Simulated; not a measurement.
# CH₃Cl₂FO₂W: single points with varied inputs

Aim: run CH₃Cl₂FO₂W under a spread of inputs, and see what each costs and gives.

Computed with an electronic-structure code, Gaussian basis. Level: the settings change from run to run.

## Step 1: The geometry

The structure was relaxed beforehand with PBE0-D4 in a triple-zeta def2 set. W takes a core potential in def2 sets; no spin-orbit term is included.

SMILES `C[O][W](=[O])([F])([Cl])[Cl]`, 10 atoms, charge 0, spin multiplicity 1.

Atoms are counted from 1 here; the program's logs count them from 0.

Bond lengths: C1–O2 1.398 Å, C1–H8 1.095 Å, C1–H9 1.095 Å, C1–H10 1.090 Å, O2–W3 1.840 Å, W3–O4 1.677 Å, W3–F5 1.864 Å, W3–Cl6 2.303 Å, W3–Cl7 2.303 Å. Angles: O2–C1–H8 109.4°, O2–C1–H9 109.4°, O2–C1–H10 108.9°, H8–C1–H9 109.4°, H8–C1–H10 109.8°, H9–C1–H10 109.8°, C1–O2–W3 142.4°, O2–W3–O4 100.7°, O2–W3–F5 157.9°, O2–W3–Cl6 87.8°, O2–W3–Cl7 87.8°, O4–W3–F5 101.5°, O4–W3–Cl6 110.2°, O4–W3–Cl7 110.2°, F5–W3–Cl6 84.6°, F5–W3–Cl7 84.6°, Cl6–W3–Cl7 139.5°.

## Step 2: B3LYP5/def2-mTZVP

Options: coordinates scaled by 0.96, relativity set to scalar.

Input file in.yaml:

```yaml
crystal:
  periodic: [false, false, false]
  atoms:
    - {symbol: C, position_ang: [0.511581, -1.552111, 0.319818]}
    - {symbol: O, position_ang: [-0.321714, -0.618475, -0.164084]}
    - {symbol: W, position_ang: [-0.523983, 1.128937, -0.323377]}
    - {symbol: O, position_ang: [-1.932257, 1.195883, -1.100307]}
    - {symbol: F, position_ang: [-0.128029, 2.865503, -0.153433]}
    - {symbol: Cl, position_ang: [-0.853873, 1.203468, 1.861801]}
    - {symbol: Cl, position_ang: [1.145922, 1.104064, -1.772662]}
    - {symbol: H, position_ang: [1.449061, -1.458795, -0.145978]}
    - {symbol: H, position_ang: [0.622252, -1.418279, 1.356338]}
    - {symbol: H, position_ang: [0.110719, -2.499250, 0.124763]}
basis:
  gaussian: {orbitals: def2-mTZVP}
hamiltonian: {xc: {name: B3LYP5}, pseudopotentials: {relativity: scalar}}
output: {forces: true}
```

Launch:

```
> dft run in.yaml --threads 4 --pin off --events-out ev --progress --plain --max-ram 11315MiB
```

Log, shortened:

```text
Functional definition: B3LYP5
  name "B3LYP5"
  cite "Stephens, Devlin, Chabalowski & Frisch, J. Phys. Chem. 98, 11623 (1994) doi:10.1021/j100096a001"
  cite "Becke, Phys. Rev. A 38, 3098 (1988) doi:10.1103/PhysRevA.38.3098"
  cite "Lee, Yang & Parr, Phys. Rev. B 37, 785 (1988) doi:10.1103/PhysRevB.37.785"
  cite "Vosko, Wilk & Nusair, Can. J. Phys. 58, 1200 (1980) doi:10.1139/p80-159"
[...]
1632 factors; integrals over basis functions are off by at most 9.8e-4 eV
[...]
mean field -34842.48358128 eV, -1280.4376545282 hartree, gradient 4.7e-5 eV, S^2 0.000000; 0 other end points of the search recorded, 0 dependent functions left out
[...]
reference -34842.48387475 eV, -1280.4376653133 hartree; 41, 41 occupied and 134, 134 virtual orbitals, 1632 factors
Total energy: -34842.48387475 eV, -1280.4376653133 hartree
Relativity: scalar
Atom 0 at     0.511581    -1.552111     0.319818 Å, force     0.510679    -0.868898     0.303919 eV/Å
Atom 1 at    -0.321714    -0.618475    -0.164084 Å, force    -1.178928    -2.338420    -0.585101 eV/Å
Atom 2 at    -0.523983     1.128937    -0.323377 Å, force     2.425535     0.136618     1.329830 eV/Å
Atom 3 at    -1.932257     1.195883    -1.100307 Å, force    -5.921745     0.301090    -3.266626 eV/Å
Atom 4 at    -0.128029     2.865503    -0.153433 Å, force     0.931216     4.223871     0.397855 eV/Å
Atom 5 at    -0.853873     1.203468     1.861801 Å, force    -0.500237     0.115475     3.156438 eV/Å
Atom 6 at     1.145922     1.104064    -1.772662 Å, force     2.398958    -0.031272    -2.112748 eV/Å
Atom 7 at     1.449061    -1.458795    -0.145978 Å, force     1.554052     0.023188    -0.662533 eV/Å
Atom 8 at     0.622252    -1.418279     1.356338 Å, force     0.272553     0.086784     1.665275 eV/Å
Atom 9 at     0.110719    -2.499250     0.124763 Å, force    -0.492084    -1.648438    -0.226309 eV/Å
Dipole moment:     0.287934    -0.704149     0.177937 e Å
```

Wall time 5 s (4 threads of Intel Xeon Platinum 8259CL at 2.50GHz, shared host); peak memory 0.58 GiB.

Largest force 6.770 eV/Å, dipole 3.75 D.

## Step 3: PBEsol/def2-TZVPD

Set apart from the defaults: a point charge of 1.00 e beside it, D4 dispersion, relativity set to none.

Input file in.yaml:

```yaml
crystal:
  periodic: [false, false, false]
  atoms:
    - {symbol: C, position_ang: [0.532897, -1.616782, 0.333144]}
    - {symbol: O, position_ang: [-0.335119, -0.644245, -0.170921]}
    - {symbol: W, position_ang: [-0.545815, 1.175976, -0.336851]}
    - {symbol: O, position_ang: [-2.012768, 1.245711, -1.146153]}
    - {symbol: F, position_ang: [-0.133364, 2.984899, -0.159826]}
    - {symbol: Cl, position_ang: [-0.889451, 1.253613, 1.939376]}
    - {symbol: Cl, position_ang: [1.193669, 1.150067, -1.846523]}
    - {symbol: H, position_ang: [1.509438, -1.519578, -0.152060]}
    - {symbol: H, position_ang: [0.648179, -1.477374, 1.412852]}
    - {symbol: H, position_ang: [0.115332, -2.603385, 0.129962]}
basis:
  gaussian: {orbitals: def2-TZVPD, point_charges: [{charge: 1.00, position_ang: [6.468, -0.030, 0.717]}]}
hamiltonian: {xc: {name: PBEsol}, dispersion: d4, pseudopotentials: {relativity: none}}
```

Same command.

Log:

```text
Functional definition: PBEsol
  name "PBEsol"
  cite "Perdew et al., Phys. Rev. Lett. 100, 136406 (2008) doi:10.1103/PhysRevLett.100.136406"
  cite "Perdew, Burke & Ernzerhof, Phys. Rev. Lett. 77, 3865 (1996) doi:10.1103/PhysRevLett.77.3865"
  parent pbesol
  exchange = pbesol_x
  correlation = pbesol_c
1798 factors; their error is unknown
mean field evaluation 1: about -34678.4205 eV, gradient 1.0e2 eV
mean field evaluation 2: about -34361.9113 eV, gradient 3.6e2 eV
mean field evaluation 4: about -34692.0764 eV, gradient 5.3e1 eV
mean field evaluation 8: about -34696.4216 eV, gradient 2.1e0 eV
mean field evaluation 16: about -34696.4027 eV, gradient 2.6e-2 eV
mean field -34696.40270714 eV, -1275.0692814211 hartree, gradient 4.8e-5 eV, S^2 0.000000; 0 other end points of the search recorded, 0 dependent functions left out
reference -34696.40279312 eV, -1275.0692845805 hartree; 41, 41 occupied and 278, 278 virtual orbitals, 1798 factors
Total energy: -34696.52011138 eV, -1275.0735959471 hartree
```

Run time: 5.5 s. Hardware: 4 threads of Intel Xeon Platinum 8259CL at 2.50GHz, shared host; peak memory 0.64 GiB.

## Step 4: RPBE/ANO-RCC-VTZP

Changes to in.yaml since step 3:

```diff
@@ -14,3 +14,4 @@
 basis:
-  gaussian: {orbitals: def2-TZVPD, point_charges: [{charge: 1.00, position_ang: [6.468, -0.030, 0.717]}]}
-hamiltonian: {xc: {name: PBEsol}, dispersion: d4, pseudopotentials: {relativity: none}}
+  gaussian: {orbitals: ANO-RCC-VTZP}
+hamiltonian: {xc: {name: RPBE}}
+output: {forces: true}
```

The command is unchanged.

Log, shortened:

```text
Functional definition: RPBE
  name "RPBE"
  cite "Hammer, Hansen & Nørskov, Phys. Rev. B 59, 7413 (1999) doi:10.1103/PhysRevB.59.7413"
  cite "Perdew, Burke & Ernzerhof, Phys. Rev. Lett. 77, 3865 (1996) doi:10.1103/PhysRevLett.77.3865"
[...]
2673 factors; their error is unknown
[...]
mean field -472392.50979275 eV, -17360.1045357400 hartree, gradient 1.2e-5 eV, S^2 0.000000; 0 other end points of the search recorded, 0 dependent functions left out
[...]
reference -472392.50987464 eV, -17360.1045387493 hartree; 71, 71 occupied and 263, 263 virtual orbitals, 2673 factors
Total energy: -472392.50987464 eV, -17360.1045387493 hartree
Relativity: scalar
Atom 0 at     0.532897    -1.616782     0.333144 Å, force     0.245477    -0.294288     0.142305 eV/Å
Atom 1 at    -0.335119    -0.644245    -0.170921 Å, force    -0.338635    -0.423023    -0.175388 eV/Å
Atom 2 at    -0.545815     1.175976    -0.336851 Å, force     0.648296     0.150673     0.351017 eV/Å
Atom 3 at    -2.012768     1.245711    -1.146153 Å, force    -1.154439     0.045322    -0.635893 eV/Å
Atom 4 at    -0.133364     2.984899    -0.159826 Å, force     0.158160     0.744139     0.068061 eV/Å
Atom 5 at    -0.889451     1.253613     1.939376 Å, force    -0.103221     0.029531     0.463961 eV/Å
Atom 6 at     1.193669     1.150067    -1.846523 Å, force     0.336813     0.005638    -0.335609 eV/Å
Atom 7 at     1.509438    -1.519578    -0.152060 Å, force     0.241453    -0.005608    -0.088896 eV/Å
Atom 8 at     0.648179    -1.477374     1.412852 Å, force     0.053668     0.004268     0.251703 eV/Å
Atom 9 at     0.115332    -2.603385     0.129962 Å, force    -0.087571    -0.256652    -0.041261 eV/Å
Dipole moment:     0.313414    -0.720514     0.192391 e Å
```

It took 19 s on 4 threads of Intel Xeon Platinum 8259CL at 2.50GHz, shared host; peak memory 1.4 GiB.

Largest force 1.319 eV/Å, dipole 3.89 D.

## Step 5: B3LYP/def2-SVP

Set apart from the defaults: charge -1, multiplicity 2, atoms shaken by 0.03 Å, finite nuclei, D3(BJ) with three-body dispersion, the search for lower states set to full.

Input file in.yaml:

```yaml
crystal:
  periodic: [false, false, false]
  atoms:
    - {symbol: C, position_ang: [0.536946, -1.582830, 0.365092]}
    - {symbol: O, position_ang: [-0.269297, -0.629727, -0.207846]}
    - {symbol: W, position_ang: [-0.542798, 1.126808, -0.302811]}
    - {symbol: O, position_ang: [-2.018742, 1.237556, -1.137698]}
    - {symbol: F, position_ang: [-0.122162, 3.016503, -0.159609]}
    - {symbol: Cl, position_ang: [-0.917161, 1.287815, 1.938557]}
    - {symbol: Cl, position_ang: [1.151125, 1.153387, -1.825330]}
    - {symbol: H, position_ang: [1.487996, -1.538251, -0.172739]}
    - {symbol: H, position_ang: [0.605135, -1.475152, 1.390266]}
    - {symbol: H, position_ang: [0.135577, -2.590325, 0.129003]}
basis:
  gaussian: {orbitals: def2-SVP, nuclear_model: gaussian}
total_charge: -1
magnetization: {spin_polarized: true, initial_magnetization: 1}
hamiltonian: {xc: {name: B3LYP}, dispersion: d3bjatm}
scf: {lower_state_search: full}
output: {forces: true}
```

Launched as before.

Log, shortened:

```text
Functional definition: B3LYP
  name "B3LYP"
  cite "Stephens, Devlin, Chabalowski & Frisch, J. Phys. Chem. 98, 11623 (1994) doi:10.1021/j100096a001"
  cite "Becke, Phys. Rev. A 38, 3098 (1988) doi:10.1103/PhysRevA.38.3098"
  cite "Lee, Yang & Parr, Phys. Rev. B 37, 785 (1988) doi:10.1103/PhysRevB.37.785"
  cite "Vosko, Wilk & Nusair, Can. J. Phys. 58, 1200 (1980) doi:10.1139/p80-159"
[...]
1322 factors; integrals over basis functions are off by at most 1.3e-3 eV
[...]
mean field -34762.66988309 eV, -1277.5045552195 hartree, gradient 2.3e-5 eV, S^2 0.753056; 9 other end points of the search recorded, 0 dependent functions left out
[...]
reference -34762.67019900 eV, -1277.5045668293 hartree; 42, 41 occupied and 97, 98 virtual orbitals, 1322 factors
Total energy: -34763.25976807 eV, -1277.5262330926 hartree
Atom 0 at     0.536946    -1.582830     0.365092 Å, force    -0.821858    -0.751821    -3.443008 eV/Å
Atom 1 at    -0.269297    -0.629727    -0.207846 Å, force     0.867592    -6.123776     0.856322 eV/Å
Atom 2 at    -0.542798     1.126808    -0.302811 Å, force    -2.596173     6.672141    -1.658195 eV/Å
Atom 3 at    -2.018742     1.237556    -1.137698 Å, force    -0.907144    -0.223371    -0.319980 eV/Å
Atom 4 at    -0.122162     3.016503    -0.159609 Å, force     0.460377     0.698055     0.315781 eV/Å
Atom 5 at    -0.917161     1.287815     1.938557 Å, force    -0.212920    -0.247661     2.261840 eV/Å
Atom 6 at     1.151125     1.153387    -1.825330 Å, force     1.890260    -0.189813    -1.472276 eV/Å
Atom 7 at     1.487996    -1.538251    -0.172739 Å, force     0.866348    -0.077948     0.351703 eV/Å
Atom 8 at     0.605135    -1.475152     1.390266 Å, force     0.510543     0.315010     2.876023 eV/Å
Atom 9 at     0.135577    -2.590325     0.129003 Å, force    -0.057025    -0.070816     0.231790 eV/Å
Dipole moment:     0.312694    -0.728341     0.254145 e Å
```

It took 27 s on 4 threads of Intel Xeon Platinum 8259CL at 2.50GHz, shared host; peak memory 0.72 GiB.

Largest force 7.349 eV/Å, ⟨S²⟩ 0.753.

[end of part 1 of 2]
